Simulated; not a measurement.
# In3SbTe2: a closer look at a trial structure, part 2 of 3

Aim: for this structure of In3SbTe2, see whether it has a gap, which orbitals make up the states near it and how charge is shared, tighten the relaxation, compute its phonons and repeat the electronic structure at other levels of theory.

DFT PBE, scalar-relativistic, plane waves, PAW. The steps go on from the part before.

### Step 3. A stricter relaxation, on the response runs' mesh and smearing

Input file input.yaml:

```yaml
crystal:
  lattice:
    - [-2.2089006949, 3.1024155624, 6.6092717383]
    - [2.2089006949, -3.1024155624, 6.6092717383]
    - [2.2089006949, 3.1024155624, -6.6092717383]
  atoms:
    - { symbol: In, position: [0.0, 0.0, 0.0] }
    - { symbol: In, position: [0.659280219, 0.659280219, 0.0] }
    - { symbol: In, position: [0.340719781, 0.340719781, 0.0] }
    - { symbol: Sb, position: [0.5, 0.0, 0.5] }
    - { symbol: Te, position: [0.1721787482, 0.6721787482, 0.5] }
    - { symbol: Te, position: [0.8278212518, 0.3278212518, 0.5] }
basis:
  ecutwfc: 420
kpoints:
  mp_grid: { grid: [10, 10, 10] }
hamiltonian:
  xc: pbe
scf:
  occupations: { method: fermi_dirac, width: 0.15 }
output:
  forces: true
  stress: true
  eigenvalues: true
relax:
  adjacent_minimum: "off"
  f_tol: 0.001
  max_steps: 60
  cell: { stress_tol: 0.01 }
```

On the command line:

```
> dft run input.yaml --threads 1 --pin off --max-ram 2560MiB --backend cpu --events-out ev --progress --plain --runs-dir out
```

The program printed:

```text
Warning: RAYON_NUM_THREADS=1 ignored (pool sized by the plan → 1); use --threads N
basis.fft_grid_basis auto: the FFT boxes are laid along the combinations [[1, 0, 1], [0, 1, 1], [0, 0, 1]] of the cell's own vectors, 6.205, 4.418 and 7.628 Å long. The dense box has 45×30×54 points. Along the cell's own vectors, as sized, it would have 54×54×54, 2.16 times as many. Of the 8 symmetry operations that the crystal satisfies within crystal.symmetry.tolerance (time reversal apart; of a slab, those that keep its plane) the dense box along the cell's own vectors carries 8, and the one as laid loses 6 of those. basis.fft_grid_basis: typed keeps the cell's own vectors: state it where this run's energies or levels are differenced outside the engine with another run's, or held beside a run that keeps those vectors.
band count auto-derived: 53 (N_el = 86.0; filled up to band 43; 52 by the electrons, moments and atoms)
Engine: dft, x86_64-unknown-linux-gnu
Pseudopotentials: kind: paw
Pseudopotential: In, paw, valence charge 13, recommended cutoff 420 eV (normal), In.paw
Pseudopotential: Sb, paw, valence charge 15, recommended cutoff 420 eV (normal), Sb.paw
Pseudopotential: Te, paw, valence charge 16, recommended cutoff 420 eV (normal), Te.paw
Functional definition: PBE
  parameter kappa = 0.804
  parameter beta = 0.06672455060314922
  exchange = pbe_x(kappa = kappa, mu = beta*pi^2/3)
  correlation = pbe_c(beta = beta)
Crystal: 6 atoms, lattice volume = 181.171 Å³
Basis set: ecut = 420 eV, 3599 PW (Γ), FFT grids on a1+a3, a2+a3, a3, exchange–correlation on 90×60×108 points (8 copies of the dense FFT grid, shifted against one another)
Bands: 53, of which v1, the nominal top of the filled ones, is band 43 counted from 1 (42 counted from 0)
Symmetry: 8 space group operations
Space group: Immm (ITA 71), of the structure as read, at distance tolerance 5.7e-5 Å
k-points: 171 of 1000
Non-local potential: In, projectors of the file, l = 0: 2, l = 1: 2, l = 2: 2, l = 3: 2
Non-local potential: Sb, projectors of the file, l = 0: 2, l = 1: 2, l = 2: 2, l = 3: 2
Non-local potential: Te, projectors of the file, l = 0: 2, l = 1: 2, l = 2: 2, l = 3: 2
PAW form: soft (Blöchl's): semilocal exchange-correlation on the pseudo side does not see the compensation charge
PAW one-centre angular grid: In, 590 points (default); XC on 64 Gauss nodes
PAW one-centre angular grid: Sb, 590 points (default); XC on 64 Gauss nodes
PAW one-centre angular grid: Te, 590 points (default); XC on 64 Gauss nodes
Initial density: superposition of atomic densities (neutral atoms: chi_scale 0, normalization atom), corrected by the library's trained network
Initial wavefunctions: pseudopotential atomic-orbital guess
Functional: x = pbe(κ = 0.804, μ = 0.2195149727645171), c = pbe(β = 0.06672455060314922)
SCF iter   1: F=—  HF=-37239.305974 eV  |F-HF|=—  |Δ(HF+E_count)|=         —  Δρ=1.12e-3  dr2=4.93e-3  ethr=1.77e-3  ⟨swp⟩=8.0  Hψ=36256  notcnv=0  defer=46
preconditioner: auto → Kerker (q_TF=auto, 2.410 Å⁻¹)  [metal: Δε(μ)=0.007 eV  Ē_g=13.401 eV  σ=0.150 eV  W_gap=0.01  n_scr=38 (ndim 8)  ℏωp=20.6 eV  f_vac=0.008  D(μ)=2.00/eV (n_scr^D=6)]
SCF iter   2: F=—  HF=-37239.300296 eV  |F-HF|=—  |Δ(HF+E_count)|=   5.68e-3  Δρ=8.26e-4  dr2=2.31e-3  ethr=5.74e-6  ⟨swp⟩=2.0  Hψ=16192  notcnv=0  defer=19
SCF iter   3: F=—  HF=-37239.300126 eV  |F-HF|=—  |Δ(HF+E_count)|=   1.70e-4  Δρ=3.39e-4  dr2=3.44e-4  ethr=2.68e-6  ⟨swp⟩=2.0  Hψ=13806  notcnv=0  defer=19
SCF iter   4: F=—  HF=-37239.300145 eV  |F-HF|=—  |Δ(HF+E_count)|=   1.89e-5  Δρ=2.36e-4  dr2=6.97e-5  ethr=4.00e-7  ⟨swp⟩=2.0  Hψ=11020  notcnv=0  defer=19
SCF iter   5: F=—  HF=-37239.300104 eV  |F-HF|=—  |Δ(HF+E_count)|=   4.09e-5  Δρ=3.64e-5  dr2=4.52e-6  ethr=8.10e-8  ⟨swp⟩=2.0  Hψ=14559  notcnv=0  defer=19
SCF iter   6: F=—  HF=-37239.300107 eV  |F-HF|=—  |Δ(HF+E_count)|=   3.02e-6  Δρ=2.88e-5  dr2=1.16e-6  ethr=5.26e-9  ⟨swp⟩=2.0  Hψ=11321  notcnv=0  defer=19
SCF iter   7: F=—  HF=-37239.300107 eV  |F-HF|=—  |Δ(HF+E_count)|=   1.19e-7  Δρ=1.17e-5  dr2=2.06e-7  ethr=1.35e-9  ⟨swp⟩=2.0  Hψ=13539  notcnv=0  defer=19
SCF iter   8: F=-37239.300106 eV  HF=-37239.300106 eV  |F-HF|=7.09e-9  |Δ(HF+E_count)|=   4.28e-8  Δρ=2.04e-6  dr2=1.14e-8  ethr=1.16e-10  ⟨swp⟩=7.5  Hψ=35459  notcnv=0
SCF 1 converged in 8 iterations: F = -37239.300106 eV  dr2 = 1.14e-8
relax step   1: F+E_penalty+E_count = -37239.30010648 eV  Δ(F+E_penalty+E_count) = +0.000e0 eV  max|allowed force component| = 1.428e-2 eV/Å  Δτ_max = 0.0000 Å  P = +0.095 GPa  Ω = 181.171 Å³  (8 SCF iters, dr2 threshold 1.00e-7 eV, accepted)
Crystal: 6 atoms, lattice volume = 181.726 Å³
Initial density: handed on by an earlier stage of this run
Initial wavefunctions: those handed on with the density
iter 1 solved again at ethr=2.15e-7 eV; its pass at ethr=3.10e-3 eV (dr2=1.85e-4 eV) is discarded
SCF iter   1: F=—  HF=-37239.300313 eV  |F-HF|=—  |Δ(HF+E_count)|=         —  Δρ=2.37e-4  dr2=1.40e-4  ethr=2.15e-7  ⟨swp⟩=3.0  Hψ=42673  notcnv=0
preconditioner: auto → Kerker (q_TF=auto, 2.408 Å⁻¹)  [metal: Δε(μ)=0.022 eV  Ē_g=13.389 eV  σ=0.150 eV  W_gap=0.04  n_scr=38 (ndim 8)  ℏωp=20.6 eV  f_vac=0.006  D(μ)=2.03/eV (n_scr^D=6)]
SCF iter   2: F=—  HF=-37239.300293 eV  |F-HF|=—  |Δ(HF+E_count)|=   2.05e-5  Δρ=1.17e-4  dr2=4.52e-5  ethr=1.63e-7  ⟨swp⟩=1.6  Hψ=10114  notcnv=0
SCF iter   3: F=—  HF=-37239.300254 eV  |F-HF|=—  |Δ(HF+E_count)|=   3.90e-5  Δρ=2.21e-5  dr2=2.63e-6  ethr=5.26e-8  ⟨swp⟩=2.3  Hψ=13110  notcnv=0
SCF iter   4: F=—  HF=-37239.300253 eV  |F-HF|=—  |Δ(HF+E_count)|=   9.62e-8  Δρ=8.03e-6  dr2=2.71e-7  ethr=3.06e-9  ⟨swp⟩=2.0  Hψ=10685  notcnv=0
SCF iter   5: F=-37239.300253 eV  HF=-37239.300253 eV  |F-HF|=6.16e-9  |Δ(HF+E_count)|=   2.85e-8  Δρ=2.80e-6  dr2=4.17e-8  ethr=7.50e-11  ⟨swp⟩=7.2  Hψ=37908  notcnv=0
SCF 2 converged in 5 iterations: F = -37239.300253 eV  dr2 = 4.17e-8
relax step   2: F+E_penalty+E_count = -37239.30025347 eV  Δ(F+E_penalty+E_count) = -1.470e-4 eV  max|allowed force component| = 7.363e-3 eV/Å  Δτ_max = 0.0057 Å  P = -0.037 GPa  Ω = 181.726 Å³  energy of the carried Pulay correction = -1.213e-4 eV  (5 SCF iters, dr2 threshold 6.45e-8 eV, accepted)
Crystal: 6 atoms, lattice volume = 181.586 Å³
iter 1 solved again at ethr=1.01e-8 eV; its pass at ethr=3.10e-3 eV (dr2=8.67e-6 eV) is discarded
SCF iter   1: F=—  HF=-37239.300365 eV  |F-HF|=—  |Δ(HF+E_count)|=         —  Δρ=5.71e-5  dr2=6.69e-6  ethr=1.01e-8  ⟨swp⟩=3.0  Hψ=41616  notcnv=0
preconditioner: auto → Kerker (q_TF=auto, 2.409 Å⁻¹)  [metal: Δε(μ)=0.024 eV  Ē_g=13.391 eV  σ=0.150 eV  W_gap=0.04  n_scr=38 (ndim 8)  ℏωp=20.6 eV  f_vac=0.006  D(μ)=2.02/eV (n_scr^D=6)]
SCF iter   2: F=—  HF=-37239.300332 eV  |F-HF|=—  |Δ(HF+E_count)|=   3.33e-5  Δρ=3.18e-5  dr2=2.08e-6  ethr=7.78e-9  ⟨swp⟩=1.7  Hψ=14207  notcnv=0
SCF iter   3: F=—  HF=-37239.300332 eV  |F-HF|=—  |Δ(HF+E_count)|=   2.11e-7  Δρ=6.34e-6  dr2=1.14e-7  ethr=2.42e-9  ⟨swp⟩=2.4  Hψ=16129  notcnv=0
SCF iter   4: F=—  HF=-37239.300332 eV  |F-HF|=—  |Δ(HF+E_count)|=   3.75e-9  Δρ=1.75e-6  dr2=1.44e-8  ethr=1.33e-10  ⟨swp⟩=2.1  Hψ=10928  notcnv=0
SCF iter   5: F=-37239.300332 eV  HF=-37239.300332 eV  |F-HF|=1.02e-10  |Δ(HF+E_count)|=  2.26e-10  Δρ=5.52e-7  dr2=1.09e-9  ethr=8.96e-12  ⟨swp⟩=6.1  Hψ=34263  notcnv=0
SCF 3 converged in 5 iterations: F = -37239.300332 eV  dr2 = 1.09e-9
relax step   3: F+E_penalty+E_count = -37239.30033187 eV  Δ(F+E_penalty+E_count) = -7.840e-5 eV  max|allowed force component| = 1.275e-3 eV/Å  Δτ_max = 0.0023 Å  P = -0.003 GPa  Ω = 181.586 Å³  energy of the carried Pulay correction = -9.085e-5 eV  (5 SCF iters, dr2 threshold 7.71e-9 eV, accepted)
Crystal: 6 atoms, lattice volume = 181.571 Å³
iter 1 solved again at ethr=3.66e-10 eV; its pass at ethr=3.10e-3 eV (dr2=3.15e-7 eV) is discarded
SCF iter   1: F=—  HF=-37239.300341 eV  |F-HF|=—  |Δ(HF+E_count)|=         —  Δρ=9.40e-6  dr2=1.72e-7  ethr=3.66e-10  ⟨swp⟩=3.0  Hψ=43907  notcnv=0
SCF iter   2: F=—  HF=-37239.300338 eV  |F-HF|=—  |Δ(HF+E_count)|=   2.48e-6  Δρ=5.30e-6  dr2=6.26e-8  ethr=2.00e-10  ⟨swp⟩=1.0  Hψ=9063  notcnv=0
SCF iter   3: F=—  HF=-37239.300338 eV  |F-HF|=—  |Δ(HF+E_count)|=   4.67e-9  Δρ=9.84e-7  dr2=2.55e-9  ethr=7.28e-11  ⟨swp⟩=2.0  Hψ=13849  notcnv=0
SCF iter   4: F=-37239.300338 eV  HF=-37239.300338 eV  |F-HF|=0.00e0  |Δ(HF+E_count)|=  1.31e-10  Δρ=2.47e-7  dr2=2.18e-10  ethr=1.00e-12  ⟨swp⟩=5.2  Hψ=32506  notcnv=0
SCF 4 converged in 4 iterations: F = -37239.300338 eV  dr2 = 2.18e-10
relax step   4: F+E_penalty+E_count = -37239.30033806 eV  Δ(F+E_penalty+E_count) = -6.190e-6 eV  max|allowed force component| = 3.800e-4 eV/Å  Δτ_max = 0.0002 Å  P = +0.001 GPa  Ω = 181.571 Å³  energy of the carried Pulay correction = -8.747e-5 eV  (4 SCF iters, dr2 threshold 3.29e-10 eV, accepted)
Initial wavefunctions: pseudopotential atomic-orbital guess (no wavefunctions were taken with the density)
iter 1 solved again at ethr=4.61e-7 eV; its pass at ethr=3.10e-3 eV (dr2=3.96e-4 eV) is discarded
SCF iter   1: F=—  HF=-37239.300412 eV  |F-HF|=—  |Δ(HF+E_count)|=         —  Δρ=4.11e-5  dr2=7.24e-8  ethr=4.61e-7  ⟨swp⟩=3.0  Hψ=59367  notcnv=0
eigensolver tolerance schedule: the retry pair's looser diagonalisation over-reported the residual by 5472.32 of it (diagonalisation noise at 4.36 of the residual, at the tolerance the schedule requests for it); recorded, not acted on — ethr = c·dr2/N_el stays at c = 1.0e-1
SCF iter   2: F=—  HF=-37239.300417 eV  |F-HF|=—  |Δ(HF+E_count)|=   5.07e-6  Δρ=2.08e-5  dr2=1.79e-8  ethr=8.42e-11  ⟨swp⟩=3.1  Hψ=22453  notcnv=0
SCF iter   3: F=—  HF=-37239.300430 eV  |F-HF|=—  |Δ(HF+E_count)|=   1.26e-5  Δρ=3.49e-6  dr2=7.72e-10  ethr=2.08e-11  ⟨swp⟩=2.0  Hψ=13008  notcnv=0
SCF iter   4: F=—  HF=-37239.300430 eV  |F-HF|=—  |Δ(HF+E_count)|=   3.58e-7  Δρ=2.35e-7  dr2=5.52e-11  ethr=1.00e-12  ⟨swp⟩=2.0  Hψ=14496  notcnv=0
SCF iter   5: F=—  HF=-37239.300430 eV  |F-HF|=—  |Δ(HF+E_count)|=  1.02e-10  Δρ=5.95e-8  dr2=9.04e-12  ethr=1.00e-12  ⟨swp⟩=1.0  Hψ=9063  notcnv=0
SCF iter   6: F=-37239.300430 eV  HF=-37239.300430 eV  |F-HF|=1.46e-11  |Δ(HF+E_count)|=  7.28e-12  Δρ=1.69e-8  dr2=8.65e-13  ethr=1.00e-12  ⟨swp⟩=8.1  Hψ=44804  notcnv=0
SCF 5 converged in 6 iterations: F = -37239.300430 eV  dr2 = 8.65e-13
relax step   5: F+E_penalty+E_count = -37239.30042990 eV  Δ(F+E_penalty+E_count) = -9.184e-5 eV  max|allowed force component| = 3.845e-4 eV/Å  Δτ_max = 0.0000 Å  P = +0.000 GPa  Ω = 181.571 Å³  stress off target by 4.93e-3 GPa  SCF on the basis re-selected at this cell (its energy is not comparable with the rows above)  (6 SCF iters)
basis re-selected at this cell: Δ(F+E_penalty+E_count) = -9.184e-5 eV, ΔP = -0.000 GPa vs the last step (what re-selecting the basis moved, of the pressure what is left beyond the Pulay correction that the steps carried, after the strain that the cell walked since its last selection, with what the two solves' SCF thresholds leave and, on support functions, any second-order correction that the steps lacked; it is no measure of the basis error at this ecutwfc). This SCF's stress stands 4.93e-3 GPa from its target on what of the cell is left free (relax.cell.stress_tol is 1.00e-2 GPa) and its largest allowed force component is 3.85e-4 eV/Å (relax.f_tol is 1.00e-3 eV/Å): within both
SCF converged after 6 iterations
Free energy (F): -37239.300430 eV
Harris-Foulkes:  -37239.300430 eV  (|F-HF|=1.46e-11)
Internal energy: -37239.145804 eV  (E = F + TS)
E sigma→0 (E₀):  -37239.223117 eV
Entropy (-TS):   -0.154626 eV (-25.771 meV/atom)
Fermi energy:    9.050558 eV
--- Per-component energies (eV) ---
  E_band       = -799.990088
  E_kinetic    = 1291.315173
  E_local      = -7533.940446  (includes V_loc(G=0)·N_el)
  E_nonlocal   = 842.550064
  E_hartree    = 3680.361158
  E_xc         = -1032.554354
  E_vxc        = -601.566792  (∫ρ·V_xc dr)
  E_paw        = -26361.357837  (= ΣΔE_a)
  E_vpaw       = -2159.070071  (= ΣTr[D̂ρ^β])
  E_aug_tail   = -0.000282  (compensation charges beyond the density's cutoff)
  E_ewald      = -8125.519279
  E_smearing   = -0.154626  (= −TS)
  E_closure    = 0.000000  (closes the sum)
  Σ components = -37239.300430   (vs F -37239.300430, Δ=0.00e0)
--- Forces (eV/Å), atoms counted from 1 ---
  atom   1  In     0.00000000     0.00000000    -0.00000000
  atom   2  In     0.00000000     0.00000000    -0.00022386
  atom   3  In     0.00000000     0.00000000     0.00022386
  atom   4  Sb     0.00000000     0.00000000     0.00000000
  atom   5  Te     0.00000000     0.00000000    -0.00038454
  atom   6  Te     0.00000000     0.00000000     0.00038454
  max |Σ_I F_I| component: 5.42e-20 eV/Å
--- Stress (GPa, compression-positive) ---
       -0.001343       0.000000       0.000000
        0.000000       0.004927       0.000000
        0.000000       0.000000      -0.002135
  P = ⅓ Tr σ = 0.0005 GPa (0.005 kbar)
--- Band table (eV; the first three rows and the last of 171) ---
  k-point 0: bands = ["-27.6717", "-27.6715", "-27.6694", "-27.6690", "-27.6682", "-27.6677", "-27.6672", "-27.6670", "-27.6669", "-27.6669", "-19.5679", "-19.5670", "-19.5579", "-19.5571", "-19.5568", "-5.5907", "-5.5512", "-5.5036", "-5.4895", "-5.4731", "-5.4694", "-5.4674", "-5.4617", "-5.4605", "-5.4601", "-5.4551", "-5.4499", "-5.4390", "-5.4053", "-5.3979", "-2.8540", "-1.5884", "-0.1198", "3.3831", "3.5052", "4.9495", "5.3681", "6.9923", "7.3349", "7.4489", "7.9862", "8.1221", "8.2693", "8.5008", "8.9406", "13.1340", "13.1662", "13.3719", "13.6801", "14.4906", "14.6269", "14.6430", "14.8354"]
  k-point 1: bands = ["-27.6717", "-27.6715", "-27.6694", "-27.6691", "-27.6682", "-27.6677", "-27.6672", "-27.6670", "-27.6669", "-27.6668", "-19.5677", "-19.5671", "-19.5579", "-19.5569", "-19.5569", "-5.5875", "-5.5530", "-5.5058", "-5.4924", "-5.4726", "-5.4686", "-5.4680", "-5.4635", "-5.4626", "-5.4577", "-5.4527", "-5.4506", "-5.4369", "-5.4045", "-5.3986", "-2.7790", "-1.5945", "-0.1014", "3.3383", "3.4571", "5.2395", "5.6644", "6.3091", "6.4423", "6.8196", "8.0715", "8.1055", "8.8654", "9.5259", "9.5398", "12.0896", "12.1184", "13.7532", "13.8479", "13.8864", "14.3552", "14.6234", "14.9582"]
  k-point 2: bands = ["-27.6715", "-27.6714", "-27.6694", "-27.6692", "-27.6681", "-27.6678", "-27.6672", "-27.6670", "-27.6667", "-27.6666", "-19.5673", "-19.5673", "-19.5579", "-19.5571", "-19.5562", "-5.5791", "-5.5582", "-5.5109", "-5.4995", "-5.4756", "-5.4711", "-5.4649", "-5.4644", "-5.4627", "-5.4550", "-5.4509", "-5.4480", "-5.4317", "-5.4033", "-5.4011", "-2.5682", "-1.6107", "-0.0468", "3.3155", "3.4365", "5.0389", "5.5200", "5.7461", "6.1485", "6.5668", "8.1277", "8.1434", "9.5466", "9.8384", "9.9931", "11.6633", "11.8739", "12.9254", "12.9374", "12.9730", "14.4768", "14.7019", "15.0030"]
  k-point 170: bands = ["-27.6718", "-27.6715", "-27.6694", "-27.6690", "-27.6682", "-27.6677", "-27.6672", "-27.6672", "-27.6669", "-27.6667", "-19.5679", "-19.5670", "-19.5579", "-19.5571", "-19.5568", "-5.6262", "-5.5193", "-5.5110", "-5.4884", "-5.4797", "-5.4784", "-5.4635", "-5.4583", "-5.4552", "-5.4544", "-5.4533", "-5.4518", "-5.4330", "-5.4016", "-5.3973", "-2.5720", "-1.9684", "-0.3714", "4.3893", "4.4040", "4.5390", "5.3709", "6.3495", "6.3797", "6.7322", "7.2917", "8.1635", "8.9975", "10.4862", "10.9485", "11.6167", "11.6177", "11.8703", "12.0227", "12.2327", "13.5691", "14.2927", "15.5222"]
--- Relaxed structure (4 steps of the walk, 4 accepted, 1 SCFs on fresh bases) ---
  F+E_penalty+E_count = -37239.30042990 eV   max|allowed force component| = 3.845e-4 eV/Å   (the final SCF, on the basis selected at the relaxed cell)
  cell:  # Å, volume = 181.5710 Å³
    - [-2.2062618019060176, 3.10825930857447, 6.619300937226952]
    - [2.2062618019060176, -3.10825930857447, 6.619300937226952]
    - [2.2062618019060176, 3.10825930857447, -6.619300937226952]
  atoms:
    - { symbol: In, position: [-5.1263314978915705e-21, -5.126331497891902e-21, -2.8159047943952214e-34] }
    - { symbol: In, position: [0.659647417242468, 0.659647417242468, -9.639749002805458e-20] }
    - { symbol: In, position: [0.3403525827575319, 0.3403525827575319, 4.2721020238020516e-20] }
    - { symbol: Sb, position: [0.5, -5.126331497891684e-21, 0.5] }
    - { symbol: Te, position: [0.1721563707164506, 0.6721563707164506, 0.5] }
    - { symbol: Te, position: [0.8278436292835494, 0.32784362928354926, 0.49999999999999994] }
```

Run time: 4.6 min. Hardware: 1 thread of Intel Xeon Platinum 8488C (Sapphire Rapids), shared host; peak memory 1.3 GiB.

The steps of the relaxation:

| step | E - E(step 1) (eV/cell) | largest force component (eV/Å) | pressure (GPa) | volume (Å³) |
| --- | --- | --- | --- | --- |
| 1 | 0.0000 | 0.0143 | 0.09 | 181.17 |
| 2 | -0.0001 | 0.0074 | -0.04 | 181.73 |
| 3 | -0.0002 | 0.0013 | 0.00 | 181.59 |
| 4 | -0.0002 | 0.0004 | 0.00 | 181.57 |
| 5 | -0.0003 | 0.0004 | 0.00 | 181.57 |

Step 1 is the start. Step 5 repeats the geometry before it on a plane-wave basis chosen anew for that cell, so its energy need not be comparable with the rows above.

Lengths and angles in the start's conventional setting:

|  | before | after | change |
| --- | --- | --- | --- |
| a (Å) | 4.418 | 4.413 | -0.1 % |
| b (Å) | 6.205 | 6.217 | +0.2 % |
| c (Å) | 13.219 | 13.239 | +0.2 % |
| volume (Å³/atom) | 30.20 | 30.26 | +0.2 % |
| shortest distance (Å) | 3.052 | 3.055 | +0.1 % |
| space group (0.01 Å) | Immm | Immm | same |

The run keeps the 8 symmetry operations of the start, so it could not have lowered the symmetry.

(Continued in part 3 of 3.)
